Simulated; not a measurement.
# CaTiN2 and its elements: formation energy from the elements from a Python script

Is CaTiN2 stable against its elements? Wanted for CaTiN2 and its elements: a formation energy from the elements.

Program: an electronic-structure code through its Python package. Level of theory: DFT PBEsol, plane waves, PAW. These are calculated values, not measurements.

**What was measured.**

From “Impact of oxygen ordering on titanium lattice parameters”, 2024, arxiv:2402.07147, for a bulk crystal of Ti at 298 K: lattice constant a 2.9536 ± 0.0001 Å; lattice constant c 4.685 ± 0.0001 Å.

The runs below are set against these values where they give the same quantity.

## Step 1: The system

CaTiN2 Pmmn: The structure is orthorhombic, space group Pmmn (No. 59). Conventional cell: a = 3.613 Å, b = 3.937 Å, c = 7.542 Å, α = 90.00°, β = 90.00°, γ = 90.00°. Around Ca (site symmetry mm2) lie 5 N at 2.37 to 2.67 Å. Around Ti (site symmetry mm2) lie 5 N at 1.89 to 2.02 Å. Around N (site symmetry mm2) lie 4 Ti at 1.99 to 2.02 Å. Only part of the 4 independent sites is listed.

Ca Fm-3m: It takes space group Fm-3m (No. 225, cubic). Conventional cell: a = 5.588 Å, b = 5.588 Å, c = 5.588 Å, α = 90.00°, β = 90.00°, γ = 90.00°. Ca (site symmetry m-3m) has 12 Ca at 3.95 Å as nearest neighbours.

Ti P6_3/mmc: Symmetry: P6_3/mmc, No. 194, hexagonal system. Conventional cell: a = 2.950 Å, b = 2.950 Å, c = 4.680 Å, α = 90.00°, β = 90.00°, γ = 120.00°. Ti (site symmetry -6m2) has 12 Ti at 2.89 to 2.95 Å as nearest neighbours.

N in a box: It takes space group Pmmm (No. 47, orthorhombic). Conventional cell: a = 9.000 Å, b = 9.500 Å, c = 10.000 Å, α = 90.00°, β = 90.00°, γ = 90.00°. Around N (site symmetry mm2) lie 1 N at 1.11 Å.

No structure file is read: the coordinates are typed or built in the script.

## Step 2: Script

Contents of formation.py:

```python
'''Is CaTiN2 bound against its elements, after relaxing cells and atoms.'''

from collections import Counter
from dataclasses import dataclass
import warnings

import dft as az
import numpy as np


@dataclass
class Settings:
    tolerance: float = 1e-07
    max_iterations: int = 100
    cutoff: int = 460
    kspacing: float = 0.3
    filling: str = 'fermi_dirac'
    width_ev: float = 0.02


settings = Settings()

PHASES = {
    'CaTiN2': (
        [[3.6131, 0.0, 0.0], [0.0, 3.9365, 0.0], [0.0, 0.0, 7.5421]],
        [
            ('Ca', [0.0, 0.5, 0.849]),
            ('Ca', [0.5, 0.0, 0.151]),
            ('Ti', [0.0, 0.5, 0.414]),
            ('Ti', [0.5, 0.0, 0.586]),
            ('N', [0.5, 0.5, 0.5255]),
            ('N', [0.0, 0.0, 0.4745]),
            ('N', [0.0, 0.5, 0.1632]),
            ('N', [0.5, 0.0, 0.8368]),
        ],
    ),
    'Ca': (
        [[0.0, 2.7942, 2.7942], [2.7942, 0.0, 2.7942], [2.7942, 2.7942, 0.0]],
        [
            ('Ca', [0.0, 0.0, 0.0]),
        ],
    ),
    'Ti': (
        [[2.95, 0.0, 0.0], [-1.475, 2.554775, 0.0], [0.0, 0.0, 4.68]],
        [
            ('Ti', [1 / 3, 2 / 3, 0.25]),
            ('Ti', [2 / 3, 1 / 3, 0.75]),
        ],
    ),
    'N2': (
        [[9.0, 0.0, 0.0], [0.0, 9.5, 0.0], [0.0, 0.0, 10.0]],
        [
            ('N', [0.5, 0.5, 0.4445]),
            ('N', [0.5, 0.5, 0.5555]),
        ],
    ),
}


def build(vectors, sites):
    crystal = az.Crystal(lattice=az.Lattice.of(vectors))
    for symbol, position in sites:
        crystal = crystal.atom(symbol, position)
    return crystal

GASES = {'N2'}


def run_phase(name, crystal):
    calc = (
        crystal.calculation()
        .functional(az.Functional.PBESOL)
        .scf(tolerance=settings.tolerance, max_iterations=settings.max_iterations)
        .basis(settings.cutoff)
        .kpoints(spacing=settings.kspacing)
        .occupations(settings.filling, width=settings.width_ev)  # the run then minimises F = E - TS
        .stress()
    )
    if name in GASES:
        return calc.kpoints(1, 1, 1).relax(force_tolerance=0.02).run(threads=1)
    calc = calc.relax(force_tolerance=0.02, cell=True)
    return calc.run(threads=1)


def counts(outcome):
    return Counter(site.symbol for site in outcome.lattice.sites)

def formation_energy(outcome, mu):
    n = counts(outcome)
    return (outcome.report['energy_sigma0_ev'] - sum(k * mu[element] for element, k in n.items())) / sum(n.values())


def volume_per_atom(outcome):
    return abs(np.linalg.det(outcome.lattice.cell_ang)) / len(outcome.lattice.sites)

warnings.simplefilter('ignore', az.DeckWarning)

phases = {name: build(*cell) for name, cell in PHASES.items()}

done = {name: run_phase(name, crystal) for name, crystal in phases.items()}

# chemical potentials of the elements at zero temperature
references = {'Ca': 'Ca', 'Ti': 'Ti', 'N': 'N2'}
mu = {element: done[name].report['energy_sigma0_ev'] / len(done[name].lattice.sites) for element, name in references.items()}

target = done['CaTiN2']
heat = formation_energy(target, mu)
n = counts(target)
print('cell content:', dict(n), ' volume', round(volume_per_atom(target), 3), 'A^3/atom')
print('formation energy', round(heat, 4), 'eV/atom,', round(heat * sum(n.values()), 4), 'eV per cell')
print('bound against the elements' if heat < 0 else 'unbound against the elements')
# no correction for the overbinding of the gas molecule is applied
```

## Step 3: Running it

Command:

```
$ python formation.py
```

Log:

```text
cell content: {<Element.CA: 'Ca'>: 2, <Element.TI: 'Ti'>: 2, <Element.N: 'N'>: 4}  volume 13.091 A^3/atom
formation energy -1.5237 eV/atom, -12.1897 eV per cell
bound against the elements
```

Wall time 96 s (1 thread of Arm Neoverse V1, shared host); peak memory 0.66 GiB.

## Step 4: The runs side by side

From the records of these 4 runs:

```
run            system  space group at the end  k spacing     k mesh  energy (eV/atom)  from the elements (meV/atom)  pressure (GPa)  SCF cycles in all  CPU time (s)
  1  CaTiN2 (8 atoms)                    Pmmn        0.3    not set        -1257.6707                       -1523.7           -0.03                 53            79
  2       Ca (1 atom)                   Fm-3m        0.3    not set        -1793.7375                           0.0            0.00                 19           2.5
  3      Ti (2 atoms)                P6_3/mmc        0.3    not set        -2473.8981                           0.0            0.04                 30           6.9
  4       N (2 atoms)                    Pmmm    not set  [1, 1, 1]         -378.4761                           0.0            0.00                 13             6
```

Energies are extrapolated to zero smearing width, as in the script. Totals carry meaning only in balanced differences at one level of theory.

## Step 5: The relaxation of run 3, step by step

Relaxation path:

| step | energy from step 1 (eV/cell) | largest force component (eV/Å) | pressure (GPa) | volume (Å³) |
| --- | --- | --- | --- | --- |
| 1 | 0.0000 | 0.0000 | -5.89 | 35.27 |
| 2 | 0.0255 | 0.0000 | 9.36 | 31.19 |
| 3 | -0.0355 | 0.0000 | -0.57 | 33.58 |
| 4 | -0.0359 | 0.0000 | 0.04 | 33.41 |
| 5 | -0.0356 | 0.0000 | 0.04 | 33.41 |

Step 1 is the start. Step 5 repeats the geometry before it on a plane-wave basis chosen anew for that cell, so its energy need not be comparable with the rows above. Step 2 was tried and not accepted.

|  | before | after | change |
| --- | --- | --- | --- |
| a (Å) | 2.950 | 2.900 | -1.7 % |
| b (Å) | 2.950 | 2.900 | -1.7 % |
| c (Å) | 4.680 | 4.587 | -2.0 % |
| volume (Å³/atom) | 17.64 | 16.70 | -5.3 % |
| shortest distance (Å) | 2.894 | 2.840 | -1.9 % |
| space group (0.01 Å) | P6_3/mmc | P6_3/mmc | same |

The run keeps the 24 symmetry operations of the start, so it could not have lowered the symmetry.

## Step 6: How the relaxation of run 4 went

The steps of the relaxation:

```csv
step,E - E(step 1) (eV/cell),largest force component (eV/Å)
1,0.0000,1.3813
2,-0.0070,0.1065
3,-0.0070,0.0034
```

Step 1 is the start.

## Step 7: Results

| quantity | value |
| --- | --- |
| runs compared | 4 |
| energy of CaTiN2 (run 1) from the elements | -1524 meV/atom |

**Reading.** CaTiN2 lies 1524 meV/atom below its elements, which says nothing yet of competing compounds. Measured lattice constant a of Ti: 2.9536 Å (298 K; “Impact of oxygen ordering on titanium lattice parameters”, 2024, arxiv:2402.07147). This calculation gives 2.900 Å (-1.8 %). 4 values of this kind are on record (2.9536 to 2.9646 Å); this one was drawn at random, colder ones first, those with a stated uncertainty first. A measured lattice constant c of Ti is 4.685 Å (298 K; “Impact of oxygen ordering on titanium lattice parameters”, 2024, arxiv:2402.07147); the calculated 4.587 Å misses it by -2.1 %. 4 values of this kind are on record (4.685 to 4.7036 Å); this one was drawn at random, colder ones first, those with a stated uncertainty first. That is the cell relaxed with PBEsol, without thermal expansion or zero-point motion. In run 3, over 2 moves the cell shrank by 5.3 % in volume, and the space group stayed P6_3/mmc. Run 4: After 2 moves the largest shift is 0.005 Å. The start was already close to the minimum. Spin is left out of this run. For the metals among these cells the mesh is coarse, so their volumes and pressures are rough. The program warned that this SCF threshold is loose for forces or stresses. The compound is the structure given, not necessarily its lowest; energies are at zero temperature, with no correction for gases. A semilocal functional's error on such energies is often 0.05 to 0.1 eV an atom, and 0.1 to 0.3 eV against gases such as O2 or F2.
